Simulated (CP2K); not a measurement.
# A workflow on C4F8 (octafluorocyclobutane)

We compute a geometry optimisation (PM3), then vibrational wavenumbers of C4F8 (octafluorocyclobutane). 

The results are computed with CP2K 2026.2.

3 further runs of the same task are left out: 1 that didn't finish, 2 set aside as unsound or not needed.

**What was measured.**

From CRC Handbook of Chemistry and Physics, for the gas at 298.15 K: heat of formation -368.7 kcal/mol.

The results are compared with them further down.

## Step 1: The structure to begin with

C4F8: 12 atoms, total charge 0, spin state singlet. As SMILES, `FC1(F)C(F)(F)C(F)(F)C1(F)F`. The shape is that of a GFN2-xTB optimisation. The run starts from this shape.

Bond lengths: F1–C2 1.335 Å, C2–F3 1.334 Å, C2–C4 1.569 Å, C4–F5 1.334 Å, C4–F6 1.334 Å, C4–C7 1.569 Å, C7–F8 1.334 Å, C7–F9 1.335 Å, C2–C10 1.569 Å, C7–C10 1.569 Å, C10–F11 1.334 Å, C10–F12 1.334 Å. Some angles: F1–C2–F3 108.4°, F1–C2–C4 114.3°, F1–C2–C10 114.4°, F3–C2–C4 114.5°, F3–C2–C10 114.5°, C4–C2–C10 90.0°, C2–C4–F5 114.4°, C2–C4–F6 114.5°, C2–C4–C7 90.0°, F5–C4–F6 108.4°.

## Step 2: A structure relaxation at PM3 (run 1)

File mol.inp:

```
&GLOBAL
 PROJECT mol
 RUN_TYPE GEO_OPT
 PRINT_LEVEL LOW
&END

&FORCE_EVAL
 METHOD QS
 &DFT
  CHARGE 0
  MULTIPLICITY 1
  &QS
   METHOD PM3
   EPS_DEFAULT 1.0E-10
   &SE
    &COULOMB
     CUTOFF [angstrom] 50
     RC_RANGE [angstrom] 0
    &END
    &EXCHANGE
     CUTOFF [angstrom] 50
     RC_RANGE [angstrom] 0
    &END
   &END
  &END
  &POISSON
   PERIODIC NONE
   POISSON_SOLVER ANALYTIC
  &END
  &SCF
   SCF_GUESS ATOMIC
   EPS_SCF 1.0E-07
   MAX_SCF 100
   ADDED_MOS 2
   &DIAGONALIZATION
    ALGORITHM STANDARD
   &END
   &MIXING
    METHOD DIRECT_P_MIXING
    ALPHA 0.4
   &END
  &END
  ! extra output
  &PRINT
   &MOMENTS
    PERIODIC F
    REFERENCE COM
    MAX_MOMENT 1
   &END
   &MULLIKEN OFF
   &END
   &HIRSHFELD OFF
   &END
  &END
 &END
 ! atoms, cell and kinds
 &SUBSYS
  ! vacuum box
  &CELL
   ABC [angstrom] 13.5 13.4 12.8
   PERIODIC NONE
  &END
  &COORD
   UNIT bohr
   F      3.2884636     2.0622770     1.3491133
   C      1.7379244     1.1036945    -0.3936677
   F      2.6363191     1.7003000    -2.6724507
   C     -1.1214391     1.7710135     0.0148721
   F     -2.2440876     2.8119881    -1.9884832
   F     -1.5800000     3.2216807     2.0252195
   C     -1.7357134    -1.1026741     0.4071037
   F     -3.3139182    -2.0791523    -1.2980151
   F     -2.5966916    -1.6758847     2.7072594
   C      1.1190769    -1.7723741    -0.0303301
   F      1.5533171    -3.1944308    -2.0670958
   F      2.2567487    -2.8464567     1.9464368
  &END
  &TOPOLOGY
   &CENTER_COORDINATES
   &END
  &END
 &END
&END

! ionic moves
&MOTION
 &GEO_OPT
  OPTIMIZER BFGS
  MAX_ITER 100
  MAX_FORCE 1.0E-04
  RMS_FORCE 6.7E-05
 &END
 &PRINT
  &TRAJECTORY
   &EACH
    GEO_OPT 1
   &END
  &END
  &FORCES ON
   &EACH
    GEO_OPT 1
   &END
  &END
  &RESTART OFF
  &END
  &RESTART_HISTORY OFF
  &END
 &END
&END
```

Command:

```console
$ OMP_NUM_THREADS=1 cp2k.psmp -i mol.inp > mol.out 2>&1
```

The program printed:

```text
CP2K| version string:                                       CP2K version 2026.2
[...]
 GLOBAL| Method name                                                        CP2K
[...]
 GLOBAL| Run type                                                        GEO_OPT
[...]
                             - Atoms:                                         12
[...]
                             - Spherical basis functions:                     48
[...]
 Number of electrons:                                                         72
[...]
     1 P_Mix/Diag. 0.40E+00    0.0     0.52199711      -136.7556415176 -1.37E+02
[...]
  *** SCF run converged in    16 steps ***
[...]
 ENERGY| Total FORCE_EVAL ( QS ) energy [hartree]           -146.905033565951555
[...]
 OPT| Step number                                                              0
[...]
 OPT| Total energy [hartree]                                     -146.9050335660
[...]
 OPT| Step number                                                              4
[...]
 OPT| Total energy [hartree]                                     -146.9122107111
[...]
 OPT| Step number                                                              5
[...]
 OPT| Total energy [hartree]                                     -146.9122138093
[...]
 ***                    GEOMETRY OPTIMIZATION COMPLETED                      ***
[...]
     9 DIIS/Diag.  0.66E-07    0.0     0.00000010      -146.9122138093 -1.93E-12
  *** SCF run converged in     9 steps ***
  Core-core repulsion energy [eV]:                          11368.24125489976177
  Core Hamiltonian energy [eV]:                             -6851.81287084216456
  Two-electron integral energy [eV]:                       -17028.22605447551905
  Electronic energy [eV]:                                  -15365.92589807992408
  Total energy [eV]:                                        -3997.68464318016140
  Atomic reference energy [eV]:                              3981.25216765880123
  Heat of formation [kcal/mol]:                              -378.94191778032649
[...]
 SE_DIPOLE| Moment [Debye]         -0.00011690       0.00004116       0.00026538
 SE_DIPOLE| Derivative [a.u.]       0.00000000       0.00000000       0.00000000
 ENERGY| Total FORCE_EVAL ( QS ) energy [hartree]           -146.912213809256940
[...]
```

Wall time 0.66 s (1 thread of Arm Neoverse N1, shared host); peak memory 0.14 GiB.

The path in brief:

| step | energy from the first frame kept (eV) | largest force (eV/Å) |
| --- | --- | --- |
| 1 | 0.0000 | 0.5979 |
| 2 | -0.0093 | 0.1980 |
| 3 | -0.0101 | 0.0423 |
| 4 | -0.0102 | 0.0414 |
| 5 | -0.0103 | 0.0036 |
| 6 | -0.0103 | 0.0036 |

After the run. Bond lengths: F1–C2 1.341 Å, C2–F3 1.341 Å, C2–C4 1.607 Å, C4–F5 1.341 Å, C4–F6 1.341 Å, C4–C7 1.607 Å, C7–F8 1.341 Å, C7–F9 1.341 Å, C2–C10 1.607 Å, C7–C10 1.607 Å, C10–F11 1.341 Å, C10–F12 1.341 Å. Some angles: F1–C2–F3 105.7°, F1–C2–C4 115.2°, F1–C2–C10 115.2°, F3–C2–C4 115.3°, F3–C2–C10 115.3°, C4–C2–C10 90.0°, C2–C4–F5 115.2°, C2–C4–F6 115.3°, C2–C4–C7 90.0°, F5–C4–F6 105.7°.

## Step 3: Vibrational wavenumbers at PM3 (run 2)

File calc.py:

```python
import numpy as np
from ase import Atoms
from ase.calculators.cp2k import CP2K
from ase.vibrations import Vibrations
from ase.thermochemistry import IdealGasThermo

atoms = Atoms(['F', 'C', 'F', 'C', 'F', 'F', 'C', 'F', 'F', 'C', 'F', 'F'],
              positions=[(8.542285, 7.812747, 7.079423),
                         (7.698694, 7.291114, 6.177375),
                         (8.199377, 7.623137, 4.979031),
                         (6.148965, 7.652650, 6.399364),
                         (5.541011, 8.229637, 5.352988),
                         (5.889183, 8.443426, 7.450154),
                         (5.816101, 6.095186, 6.611883),
                         (4.960046, 5.565475, 5.726717),
                         (5.332419, 5.773799, 7.820277),
                         (7.363204, 5.732197, 6.374454),
                         (7.611242, 4.955081, 5.310497),
                         (7.978294, 5.139023, 7.407298)])
atoms.set_cell([13.6, 13.5, 12.8])
atoms.center()
cp2k_input = """
&FORCE_EVAL
  METHOD QS
  &DFT
    &QS
      METHOD PM3
      EPS_DEFAULT 1.0E-10
      &SE
        &COULOMB
          CUTOFF [angstrom] 50
          RC_RANGE [angstrom] 0
        &END COULOMB
        &EXCHANGE
          CUTOFF [angstrom] 50
          RC_RANGE [angstrom] 0
        &END EXCHANGE
      &END SE
    &END QS
    # isolated system
    &POISSON
      PERIODIC NONE
      POISSON_SOLVER ANALYTIC
    &END POISSON
    &SCF
      SCF_GUESS ATOMIC
      EPS_SCF 1.0E-08
      MAX_SCF 100
      ADDED_MOS 2
      &DIAGONALIZATION
        ALGORITHM STANDARD
      &END DIAGONALIZATION
      &MIXING
        METHOD DIRECT_P_MIXING
        ALPHA 0.4
      &END MIXING
    &END SCF
    &PRINT
      &MOMENTS
        PERIODIC F
        REFERENCE COM
        MAX_MOMENT 1
      &END MOMENTS
      &MULLIKEN OFF
      &END MULLIKEN
      &HIRSHFELD OFF
      &END HIRSHFELD
    &END PRINT
  &END DFT
  # atoms, cell and kinds
  &SUBSYS
  &END SUBSYS
&END FORCE_EVAL
"""
cp2k = CP2K(command="cp2k.psmp -s", label="run", inp=cp2k_input, basis_set=None, basis_set_file=None, potential_file=None, pseudo_potential=None, xc=None, cutoff=None, max_scf=None, charge=None, uks=False,
            force_eval_method=None, print_level="LOW", poisson_solver=None, stress_tensor=False)
atoms.calc = cp2k
energy = atoms.get_potential_energy()
print(f"energy {energy:.6f} eV")
vib = Vibrations(atoms, delta=0.005)
vib.run()
vib.summary()
modes = vib.get_energies()[-30:]
thermo = IdealGasThermo(vib_energies=modes, potentialenergy=energy, atoms=atoms, geometry="nonlinear", symmetrynumber=8, spin=0, ignore_imag_modes=True)
thermo.get_gibbs_energy(temperature=500, pressure=101325.0)
```

Command:

```console
$ OMP_NUM_THREADS=1 python calc.py
```

The program printed:

```text
energy -3997.684643 eV
---------------------
  #    meV     cm^-1
---------------------
  0    0.3i      2.4i
  1    0.3i      2.3i
  2    0.1i      0.7i
  3    0.0       0.0
  4    0.0       0.1
  5    0.0       0.3
  6    6.9      55.5
  7   30.3     244.1
  8   30.4     244.9
  9   30.4     245.6
 10   30.4     245.6
 11   32.6     262.9
 12   38.3     309.1
 13   39.7     320.6
 14   40.1     323.6
 15   40.1     323.6
 16   49.4     398.4
 17   55.9     450.5
 18   55.9     450.5
 19   68.0     548.3
 20   68.0     548.3
 21   74.2     598.6
 22   82.1     661.9
 23   94.3     760.5
 24  104.0     838.7
 25  105.7     852.6
 26  118.5     955.9
 27  118.5     955.9
 28  180.4    1455.1
 29  180.4    1455.1
 30  190.5    1536.5
 31  193.0    1556.6
 32  196.1    1581.8
 33  197.9    1596.4
 34  197.9    1596.4
 35  205.3    1655.8
---------------------
Zero-point energy: 1.428 eV
Enthalpy components at T = 500.00 K:
===============================
Enthalpy components at T = 500.00 K:
===============================
E_pot              -3997.685 eV
E_ZPE                  1.428 eV
Cv_trans (0->T)        0.065 eV
Cv_rot (0->T)          0.065 eV
Cv_vib (0->T)          0.490 eV
-------------------------------
U                  -3995.638 eV
===============================
(C_v -> C_p)           0.043 eV
-------------------------------
H                  -3995.595 eV
===============================

Entropy components at T = 500.00 K and P = 101325.0 Pa:
=================================================
{"":15s}{"S":13s}     {"T*S:13s}
S_trans (1 bar)    0.0019245 eV/K        0.962 eV
S_rot              0.0012030 eV/K        0.601 eV
S_elec             0.0000000 eV/K        0.000 eV
S_vib              0.0018134 eV/K        0.907 eV
S (1 bar -> P)    -0.0000011 eV/K       -0.001 eV
-------------------------------------------------
S                  0.0049397 eV/K        2.470 eV
=================================================

Free energy components at T = 500.00 K and P = 101325.0 Pa:
=======================
    H      -3995.595 eV
 -T*S         -2.470 eV
-----------------------
    G      -3998.065 eV
=======================
```

run.out, cut to the lines that bear on the results:

```text
CP2K| version string:                                       CP2K version 2026.2
[...]
 GLOBAL| Method name                                                        CP2K
[...]
 GLOBAL| Run type                                                   ENERGY_FORCE
[...]
 *** WARNING in qs_kind_types.F:2264 :: Information provided in the input ***
 *** file regarding BASIS for KIND <F> will be ignored!                   ***
 *** WARNING in qs_kind_types.F:2264 :: Information provided in the input ***
 *** file regarding BASIS for KIND <C> will be ignored!                   ***
[...]
  *** SCF run converged in    19 steps ***
[...]
  *** SCF run converged in    16 steps ***
[...]
  Core-core repulsion energy [eV]:                          11368.71561957469930
  Core Hamiltonian energy [eV]:                             -6851.79411998294381
  Two-electron integral energy [eV]:                       -17029.21077663818141
  Electronic energy [eV]:                                  -15366.39950830203452
  Total energy [eV]:                                        -3997.68388872733567
  Atomic reference energy [eV]:                              3981.25216765880123
  Heat of formation [kcal/mol]:                              -378.92451968348297
[...]
 SE_DIPOLE| Moment [Debye]          0.01932061       0.00414657       0.00005943
 SE_DIPOLE| Derivative [a.u.]       0.00000000       0.00000000       0.00000000
 ENERGY| Total FORCE_EVAL ( QS ) energy [hartree]           -146.912186083624675
[...]
 Number of electrons:                                                         72
[...]
     1 P_Mix/Diag. 0.40E+00    0.0     0.01027949      -146.9116335356 -1.47E+02
[...]
    13 DIIS/Diag.  0.25E-07    0.0     0.00000005      -146.9121862305 -1.14E-13
[...]
```

Wall time 6 s (1 thread of Arm Neoverse N1, shared host); peak memory 0.14 GiB.

## Step 4: Summary of results

| quantity | value |
| --- | --- |
| run 1, PM3: total energy at the end | -146.91221 Eh |
| run 1, PM3: dipole moment | 0.00 D |
| run 1, PM3: heat of formation | -378.9 kcal/mol |
| run 2, PM3: total energy | -146.91220 Eh |
| run 2, PM3: lowest harmonic wavenumber | 56 cm⁻¹ |
| run 2, PM3: highest harmonic wavenumber | 1656 cm⁻¹ |
| run 2, PM3: zero-point energy | 137.8 kJ/mol |

What this shows: The optimisation (run 1, PM3) took 5 steps. The measured heat of formation at 298 K is -368.7 kcal/mol (CRC Handbook of Chemistry and Physics); the method is off by -10.3 kcal/mol. All 30 modes (run 2, PM3) are real, so the shape is a minimum at this level.
